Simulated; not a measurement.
# Li: single points about a listed cell

Each case is one self-consistent run.

Program: an electronic-structure code. Level of theory: DFT PBE, scalar-relativistic, plane waves, PAW. These are calculated values, not measurements.

1 further run of the same task is left out (it didn't finish).

### Step 1. The starting structure

The structure is cubic, space group P2_13 (No. 198). The conventional cell has a = 4.454 Å, b = 4.454 Å, c = 4.454 Å, α = 90.00°, β = 90.00°, γ = 90.00°. Li (site symmetry 3) is surrounded by 6 Li at 2.73 Å.

As a file:

```
Li
1.0
     4.45444    0.00000    0.00000
     0.00000    4.45444    0.00000
     0.00000    0.00000    4.45444
Li
4
Direct
  0.87457 0.12543 0.62543
  0.37457 0.37457 0.37457
  0.12543 0.62543 0.87457
  0.62543 0.87457 0.12543
```

The structure comes from the Materials Project (structure only).

### Step 2. A distortion that keeps the symmetry

The change: strain xx, yy, zz, yz, xz, xy = +4.5, +4.5, +4.5, +0.0, +0.0, +0.0 %; atoms moved by 0.03 Å root mean square, at most 0.03 Å.

The input, input.yaml:

```yaml
crystal:
  lattice:
    - [4.6560483028, 0.0, 0.0]
    - [0.0, 4.6560483028, 0.0]
    - [0.0, 0.0, 4.6560483028]
  atoms:
    - { symbol: Li, position: [0.8784563691, 0.1215436309, 0.6215436309] }
    - { symbol: Li, position: [0.3784563691, 0.3784563691, 0.3784563691] }
    - { symbol: Li, position: [0.1215436309, 0.6215436309, 0.8784563691] }
    - { symbol: Li, position: [0.6215436309, 0.8784563691, 0.1215436309] }
basis:
  ecutwfc: 420
kpoints:
  mp_grid: { grid: [10, 10, 10] }
hamiltonian:
  xc: pbe
scf:
  occupations: { method: gaussian, width: 0.1 }
output:
  forces: true
  stress: true
  eigenvalues: true
```

Run with:

```
$ dft run input.yaml --threads 1 --pin off --max-ram 1331MiB --backend cpu --events-out ev --progress --plain --runs-dir out
```

The log of the run:

```text
Warning: RAYON_NUM_THREADS=1 ignored (pool sized by the plan → 1); use --threads N
Engine: dft, x86_64-unknown-linux-gnu
Pseudopotentials: kind: paw
Pseudopotential: Li, paw, valence charge 3, recommended cutoff 420 eV (normal), Li.paw
Functional definition: PBE
  parameter kappa = 0.804
  parameter beta = 0.06672455060314922
  exchange = pbe_x(kappa = kappa, mu = beta*pi^2/3)
  correlation = pbe_c(beta = beta)
Crystal: 4 atoms, lattice volume = 100.937 Å³
Basis set: ecut = 420 eV, 1935 PW (Γ), exchange–correlation on 64×64×64 points (8 copies of the dense FFT grid, shifted against one another)
Bands: 10, of which v1, the nominal top of the filled ones, is band 6 counted from 1 (5 counted from 0)
Symmetry: 12 space group operations
Space group: P213 (ITA 198), of the structure as read, at distance tolerance 4.7e-5 Å
k-points: 76 of 1000 (time reversal used)
Non-local potential: Li, projectors of the file, l = 0: 3, l = 1: 2, l = 2: 1
PAW form: soft (Blöchl's): semilocal exchange-correlation on the pseudo side does not see the compensation charge
PAW one-centre angular grid: Li, 110 points (default); XC on 64 Gauss nodes
Initial density: superposition of atomic densities (neutral atoms: chi_scale 0, normalization atom), corrected by the library's trained network
Initial wavefunctions: pseudopotential atomic-orbital guess
Functional: x = pbe(κ = 0.804, μ = 0.2195149727645171), c = pbe(β = 0.06672455060314922)
SCF iter   1: F=—  HF=-817.671592 eV  |F-HF|=—  |Δ(HF+E_count)|=         —  Δρ=1.18e-3  dr2=2.37e-3  ethr=1.77e-3  ⟨swp⟩=4.2  Hψ=4145  notcnv=0
preconditioner: auto → Kerker (q_TF=auto, 1.913 Å⁻¹)  [metal: Δε(μ)=0.028 eV  Ē_g=3.248 eV  σ=0.100 eV  W_gap=0.16  n_scr=18 (ndim 8)  ℏωp=7.4 eV  f_vac=0.000  D(μ)=1.64/eV (n_scr^D=6)]
SCF iter   2: F=—  HF=-817.671503 eV  |F-HF|=—  |Δ(HF+E_count)|=   8.89e-5  Δρ=8.04e-4  dr2=1.23e-3  ethr=1.97e-5  ⟨swp⟩=1.0  Hψ=1368  notcnv=0
SCF iter   3: F=—  HF=-817.671628 eV  |F-HF|=—  |Δ(HF+E_count)|=   1.26e-4  Δρ=1.51e-4  dr2=4.84e-5  ethr=1.02e-5  ⟨swp⟩=1.0  Hψ=756  notcnv=0
SCF iter   4: F=—  HF=-817.671591 eV  |F-HF|=—  |Δ(HF+E_count)|=   3.73e-5  Δρ=2.63e-5  dr2=7.04e-7  ethr=4.03e-7  ⟨swp⟩=1.0  Hψ=756  notcnv=0
iter 5 did not close the SCF: its close was put off for the readings that it lacked (scf_convergence_deferred on its scf_iter line)
SCF iter   5: F=-817.671592 eV  HF=-817.671592 eV  |F-HF|=1.06e-8  |Δ(HF+E_count)|=   8.14e-7  Δρ=5.93e-6  dr2=5.33e-8  ethr=5.87e-9  ⟨swp⟩=2.0  Hψ=919  notcnv=0
SCF iter   6: F=-817.671592 eV  HF=-817.671592 eV  |F-HF|=1.35e-9  |Δ(HF+E_count)|=   1.17e-8  Δρ=1.34e-6  dr2=2.09e-9  ethr=4.44e-10  ⟨swp⟩=2.1  Hψ=2359  notcnv=0
SCF 1 converged in 6 iterations: F = -817.671592 eV  dr2 = 2.09e-9
SCF converged after 6 iterations
Free energy (F): -817.671592 eV
Harris-Foulkes:  -817.671592 eV  (|F-HF|=1.35e-9)
Internal energy: -817.663383 eV  (E = F + TS)
E sigma→0 (E₀):  -817.667488 eV
Entropy (-TS):   -0.008209 eV (-2.052 meV/atom)
Fermi energy:    0.517335 eV
--- Per-component energies (eV) ---
  E_band       = -378.070332
  E_kinetic    = 82.709184
  E_local      = -568.408540  (includes V_loc(G=0)·N_el)
  E_nonlocal   = -133.146187
  E_hartree    = 170.705923
  E_xc         = -38.953537
  E_vxc        = -50.105665  (∫ρ·V_xc dr)
  E_paw        = -83.981877  (= ΣΔE_a)
  E_vpaw       = -50.531558  (= ΣTr[D̂ρ^β])
  E_aug_tail   = 0.000073  (compensation charges beyond the density's cutoff)
  E_ewald      = -246.588421
  E_smearing   = -0.008209  (= −TS)
  E_closure    = 0.000000  (closes the sum)
  Σ components = -817.671592   (vs F -817.671592, Δ=0.00e0)
--- Forces (eV/Å), atoms counted from 1 ---
  atom   1  Li     0.01913907    -0.01913907    -0.01913907
  atom   2  Li     0.01913907     0.01913907     0.01913907
  atom   3  Li    -0.01913907    -0.01913907     0.01913907
  atom   4  Li    -0.01913907     0.01913907    -0.01913907
  max |Σ_I F_I| component: 1.39e-17 eV/Å
--- Stress (GPa, compression-positive) ---
       -0.937976       0.000000      -0.000000
        0.000000      -0.937976       0.000000
        0.000000       0.000000      -0.937976
  P = ⅓ Tr σ = -0.9380 GPa (-9.380 kbar)
--- Band table (eV; the first three rows and the last of 76) ---
  k-point 0: bands = ["-46.8311", "-46.8058", "-46.8058", "-46.8058", "-2.8652", "2.3849", "2.3849", "2.3849", "2.7185", "2.7185"]
  k-point 1: bands = ["-46.8306", "-46.8081", "-46.8057", "-46.8042", "-2.8109", "1.5581", "2.4091", "2.4442", "2.6456", "2.7773"]
  k-point 2: bands = ["-46.8292", "-46.8109", "-46.8052", "-46.8032", "-2.6478", "0.6403", "2.4754", "2.4956", "2.8229", "2.9507"]
  k-point 75: bands = ["-46.8121", "-46.8121", "-46.8121", "-46.8121", "0.6675", "0.6675", "0.6675", "0.6675", "2.0302", "2.0302"]
```

Wall time 15 s (1 thread of an x86-64 CPU, shared host); peak memory 0.4 GiB.

### Step 3. A distortion of lower symmetry

What differs from the listed cell: strain xx, yy, zz, yz, xz, xy = -2.3, -2.3, -2.3, +6.0, -6.0, -6.0 %; atoms moved by 0.25 Å root mean square, at most 0.26 Å.

The input, input.yaml:

```yaml
crystal:
  lattice:
    - [4.3500282519, -0.26726642, -0.26726642]
    - [-0.26726642, 4.3500282519, 0.26726642]
    - [-0.26726642, 0.26726642, 4.3500282519]
  atoms:
    - { symbol: Li, position: [0.9027981139, 0.0972018861, 0.5972018861] }
    - { symbol: Li, position: [0.3817440235, 0.3553616842, 0.4291804532] }
    - { symbol: Li, position: [0.0708195468, 0.6182559765, 0.8553616842] }
    - { symbol: Li, position: [0.6446383158, 0.9291804532, 0.1182559765] }
basis:
  ecutwfc: 420
kpoints:
  mp_grid: { grid: [9, 9, 9] }
hamiltonian:
  xc: pbe
scf:
  occupations: { method: gaussian, width: 0.1 }
output:
  forces: true
  stress: true
  eigenvalues: true
```

Run with:

```
$ dft run input.yaml --threads 1 --pin off --max-ram 1331MiB --backend cpu --events-out ev --progress --plain --runs-dir out
```

The log of the run:

```text
Warning: RAYON_NUM_THREADS=1 ignored (pool sized by the plan → 1); use --threads N
[... 8 set-up lines as earlier in the session ...]
Crystal: 4 atoms, lattice volume = 81.420 Å³
Basis set: ecut = 420 eV, 1611 PW (Γ), exchange–correlation on 60×60×60 points (8 copies of the dense FFT grid, shifted against one another)
Bands: 10, of which v1, the nominal top of the filled ones, is band 6 counted from 1 (5 counted from 0)
Symmetry: 3 space group operations
Space group: R3 (ITA 146), of the structure as read, at distance tolerance 4.3e-5 Å
k-points: 125 of 729 (time reversal used)
[... 6 set-up lines as earlier in the session ...]
SCF iter   1: F=—  HF=-817.670767 eV  |F-HF|=—  |Δ(HF+E_count)|=         —  Δρ=8.47e-4  dr2=9.86e-4  ethr=1.77e-3  ⟨swp⟩=4.1  Hψ=6739  notcnv=0
preconditioner: auto → Kerker (q_TF=auto, 1.983 Å⁻¹)  [metal: Δε(μ)=0.015 eV  Ē_g=3.730 eV  σ=0.100 eV  W_gap=0.09  n_scr=12 (ndim 8)  ℏωp=8.2 eV  f_vac=0.000  D(μ)=1.52/eV (n_scr^D=6)]
SCF iter   2: F=—  HF=-817.670655 eV  |F-HF|=—  |Δ(HF+E_count)|=   1.12e-4  Δρ=5.70e-4  dr2=4.76e-4  ethr=8.22e-6  ⟨swp⟩=1.3  Hψ=2291  notcnv=0
SCF iter   3: F=—  HF=-817.670676 eV  |F-HF|=—  |Δ(HF+E_count)|=   2.05e-5  Δρ=9.05e-5  dr2=9.36e-6  ethr=3.96e-6  ⟨swp⟩=1.8  Hψ=1470  notcnv=0
SCF iter   4: F=—  HF=-817.670685 eV  |F-HF|=—  |Δ(HF+E_count)|=   8.87e-6  Δρ=2.41e-5  dr2=4.28e-7  ethr=7.80e-8  ⟨swp⟩=2.4  Hψ=1899  notcnv=0
SCF iter   5: F=—  HF=-817.670684 eV  |F-HF|=—  |Δ(HF+E_count)|=   4.35e-7  Δρ=9.27e-6  dr2=1.30e-7  ethr=3.56e-9  ⟨swp⟩=2.0  Hψ=1619  notcnv=0
SCF iter   6: F=-817.670684 eV  HF=-817.670684 eV  |F-HF|=3.50e-10  |Δ(HF+E_count)|=   9.85e-9  Δρ=1.47e-6  dr2=2.92e-9  ethr=8.33e-10  ⟨swp⟩=3.2  Hψ=3343  notcnv=0
SCF 1 converged in 6 iterations: F = -817.670684 eV  dr2 = 2.92e-9
SCF converged after 6 iterations
Free energy (F): -817.670684 eV
Harris-Foulkes:  -817.670684 eV  (|F-HF|=3.50e-10)
Internal energy: -817.663077 eV  (E = F + TS)
E sigma→0 (E₀):  -817.666880 eV
Entropy (-TS):   -0.007607 eV (-1.902 meV/atom)
Fermi energy:    1.063113 eV
--- Per-component energies (eV) ---
  E_band       = -368.755469
  E_kinetic    = 85.348074
  E_local      = -545.406890  (includes V_loc(G=0)·N_el)
  E_nonlocal   = -132.825499
  E_hartree    = 163.289971
  E_xc         = -40.309140
  E_vxc        = -51.896029  (∫ρ·V_xc dr)
  E_paw        = -84.083737  (= ΣΔE_a)
  E_vpaw       = -50.555017  (= ΣTr[D̂ρ^β])
  E_aug_tail   = 0.000070  (compensation charges beyond the density's cutoff)
  E_ewald      = -263.675926
  E_smearing   = -0.007607  (= −TS)
  E_closure    = -0.000000  (closes the sum)
  Σ components = -817.670684   (vs F -817.670684, Δ=0.00e0)
--- Forces (eV/Å), atoms counted from 1 ---
  atom   1  Li    -0.07485754     0.07485754     0.07485754
  atom   2  Li     0.31310845     0.29831966    -0.06007031
  atom   3  Li     0.06007031    -0.31310845     0.29831966
  atom   4  Li    -0.29831966    -0.06007031    -0.31310845
  max |Σ_I F_I| component: 1.55e-6 eV/Å
--- Stress (GPa, compression-positive) ---
        1.264391      -0.024032      -0.024033
       -0.024033       1.264391       0.024032
       -0.024032       0.024033       1.264391
  P = ⅓ Tr σ = 1.2644 GPa (12.644 kbar)
--- Band table (eV; the first three rows and the last of 125) ---
  k-point 0: bands = ["-46.0310", "-45.8682", "-45.8609", "-45.8609", "-2.5059", "3.1255", "3.1255", "3.2960", "3.9141", "4.0570"]
  k-point 1: bands = ["-46.0305", "-45.8692", "-45.8617", "-45.8595", "-2.4321", "2.2484", "3.1610", "3.2903", "4.0033", "4.1633"]
  k-point 2: bands = ["-46.0294", "-45.8715", "-45.8618", "-45.8582", "-2.2102", "1.1578", "3.1507", "3.3773", "4.2078", "4.4884"]
  k-point 124: bands = ["-46.0213", "-45.8687", "-45.8656", "-45.8650", "0.1192", "1.3277", "1.7746", "1.7847", "2.5138", "3.2662"]
```

Run time: 17 s. Hardware: 1 thread of an x86-64 CPU, shared host; peak memory 0.42 GiB.

### Step 4. A distortion of lower symmetry

What differs from the listed cell: strain xx, yy, zz, yz, xz, xy = +2.3, +2.3, +2.3, -4.0, -4.0, -4.0 %; atoms moved by 0.06 Å root mean square, at most 0.06 Å.

The input, input.yaml:

```yaml
crystal:
  lattice:
    - [4.5580506155, -0.1781776133, -0.1781776133]
    - [-0.1781776133, 4.5580506155, -0.1781776133]
    - [-0.1781776133, -0.1781776133, 4.5580506155]
  atoms:
    - { symbol: Li, position: [0.8682005806, 0.1166193423, 0.635081928] }
    - { symbol: Li, position: [0.3800981491, 0.3800981491, 0.3800981491] }
    - { symbol: Li, position: [0.1166193423, 0.635081928, 0.8682005806] }
    - { symbol: Li, position: [0.635081928, 0.8682005806, 0.1166193423] }
basis:
  ecutwfc: 420
kpoints:
  mp_grid: { grid: [9, 9, 9] }
hamiltonian:
  xc: pbe
scf:
  occupations: { method: gaussian, width: 0.1 }
output:
  forces: true
  stress: true
  eigenvalues: true
```

Run with:

```
$ dft run input.yaml --threads 1 --pin off --max-ram 1331MiB --backend cpu --events-out ev --progress --plain --runs-dir out
```

The log of the run:

```text
Warning: RAYON_NUM_THREADS=1 ignored (pool sized by the plan → 1); use --threads N
[... 8 set-up lines as earlier in the session ...]
Crystal: 4 atoms, lattice volume = 94.252 Å³
Basis set: ecut = 420 eV, 1875 PW (Γ), exchange–correlation on 64×64×64 points (8 copies of the dense FFT grid, shifted against one another)
Bands: 10, of which v1, the nominal top of the filled ones, is band 6 counted from 1 (5 counted from 0)
[... 1 set-up line as earlier in the session ...]
Space group: R3 (ITA 146), of the structure as read, at distance tolerance 4.6e-5 Å
k-points: 125 of 729 (time reversal used)
[... 6 set-up lines as earlier in the session ...]
SCF iter   1: F=—  HF=-817.698643 eV  |F-HF|=—  |Δ(HF+E_count)|=         —  Δρ=1.18e-3  dr2=2.38e-3  ethr=1.77e-3  ⟨swp⟩=4.1  Hψ=6714  notcnv=0
preconditioner: auto → Kerker (q_TF=auto, 1.935 Å⁻¹)  [metal: Δε(μ)=0.015 eV  Ē_g=3.386 eV  σ=0.100 eV  W_gap=0.08  n_scr=12 (ndim 8)  ℏωp=7.6 eV  f_vac=0.000  D(μ)=1.90/eV (n_scr^D=12)]
SCF iter   2: F=—  HF=-817.698479 eV  |F-HF|=—  |Δ(HF+E_count)|=   1.64e-4  Δρ=8.11e-4  dr2=1.19e-3  ethr=1.98e-5  ⟨swp⟩=1.0  Hψ=2250  notcnv=0
SCF iter   3: F=—  HF=-817.698552 eV  |F-HF|=—  |Δ(HF+E_count)|=   7.28e-5  Δρ=1.42e-4  dr2=3.63e-5  ethr=9.95e-6  ⟨swp⟩=1.0  Hψ=1246  notcnv=0
SCF iter   4: F=—  HF=-817.698559 eV  |F-HF|=—  |Δ(HF+E_count)|=   7.18e-6  Δρ=2.20e-5  dr2=6.87e-7  ethr=3.03e-7  ⟨swp⟩=1.0  Hψ=1244  notcnv=0
iter 5 did not close the SCF: its close was put off for the readings that it lacked (scf_convergence_deferred on its scf_iter line)
SCF iter   5: F=-817.698559 eV  HF=-817.698559 eV  |F-HF|=6.28e-9  |Δ(HF+E_count)|=   3.14e-7  Δρ=4.13e-6  dr2=3.27e-8  ethr=5.73e-9  ⟨swp⟩=2.1  Hψ=1497  notcnv=0
SCF iter   6: F=-817.698559 eV  HF=-817.698559 eV  |F-HF|=5.37e-10  |Δ(HF+E_count)|=   2.75e-9  Δρ=9.63e-7  dr2=1.02e-9  ethr=2.72e-10  ⟨swp⟩=2.1  Hψ=3871  notcnv=0
SCF 1 converged in 6 iterations: F = -817.698559 eV  dr2 = 1.02e-9
SCF converged after 6 iterations
Free energy (F): -817.698559 eV
Harris-Foulkes:  -817.698559 eV  (|F-HF|=5.37e-10)
Internal energy: -817.689033 eV  (E = F + TS)
E sigma→0 (E₀):  -817.693796 eV
Entropy (-TS):   -0.009526 eV (-2.382 meV/atom)
Fermi energy:    0.659093 eV
--- Per-component energies (eV) ---
  E_band       = -375.209914
  E_kinetic    = 83.505288
  E_local      = -561.007168  (includes V_loc(G=0)·N_el)
  E_nonlocal   = -133.055357
  E_hartree    = 168.275249
  E_xc         = -39.374186
  E_vxc        = -50.660085  (∫ρ·V_xc dr)
  E_paw        = -84.012918  (= ΣΔE_a)
  E_vpaw       = -50.543451  (= ΣTr[D̂ρ^β])
  E_aug_tail   = 0.000050  (compensation charges beyond the density's cutoff)
  E_ewald      = -252.019990
  E_smearing   = -0.009526  (= −TS)
  E_closure    = 0.000000  (closes the sum)
  Σ components = -817.698559   (vs F -817.698559, Δ=0.00e0)
--- Forces (eV/Å), atoms counted from 1 ---
  atom   1  Li     0.01259410    -0.09294912     0.11437997
  atom   2  Li    -0.03402515    -0.03402515    -0.03402515
  atom   3  Li    -0.09294912     0.11437997     0.01259410
  atom   4  Li     0.11437997     0.01259410    -0.09294912
  max |Σ_I F_I| component: 1.99e-7 eV/Å
--- Stress (GPa, compression-positive) ---
       -0.406476       0.093848       0.093848
        0.093848      -0.406476       0.093848
        0.093848       0.093848      -0.406476
  P = ⅓ Tr σ = -0.4065 GPa (-4.065 kbar)
--- Band table (eV; the first three rows and the last of 125) ---
  k-point 0: bands = ["-46.5768", "-46.5440", "-46.5440", "-46.4600", "-2.7653", "2.6570", "2.6570", "2.7872", "2.9194", "3.0991"]
  k-point 1: bands = ["-46.5762", "-46.5470", "-46.5416", "-46.4601", "-2.6959", "1.7110", "2.6341", "2.8477", "2.9410", "3.1919"]
  k-point 2: bands = ["-46.5742", "-46.5506", "-46.5399", "-46.4601", "-2.4874", "0.6715", "2.5977", "2.9817", "3.0767", "3.5520"]
  k-point 124: bands = ["-46.5592", "-46.5563", "-46.5482", "-46.4609", "0.2613", "0.6176", "0.7793", "1.3884", "2.1212", "2.2784"]
```

Wall time 19 s (1 thread of an x86-64 CPU, shared host); peak memory 0.45 GiB.

(Continued in part 2 of 2.)
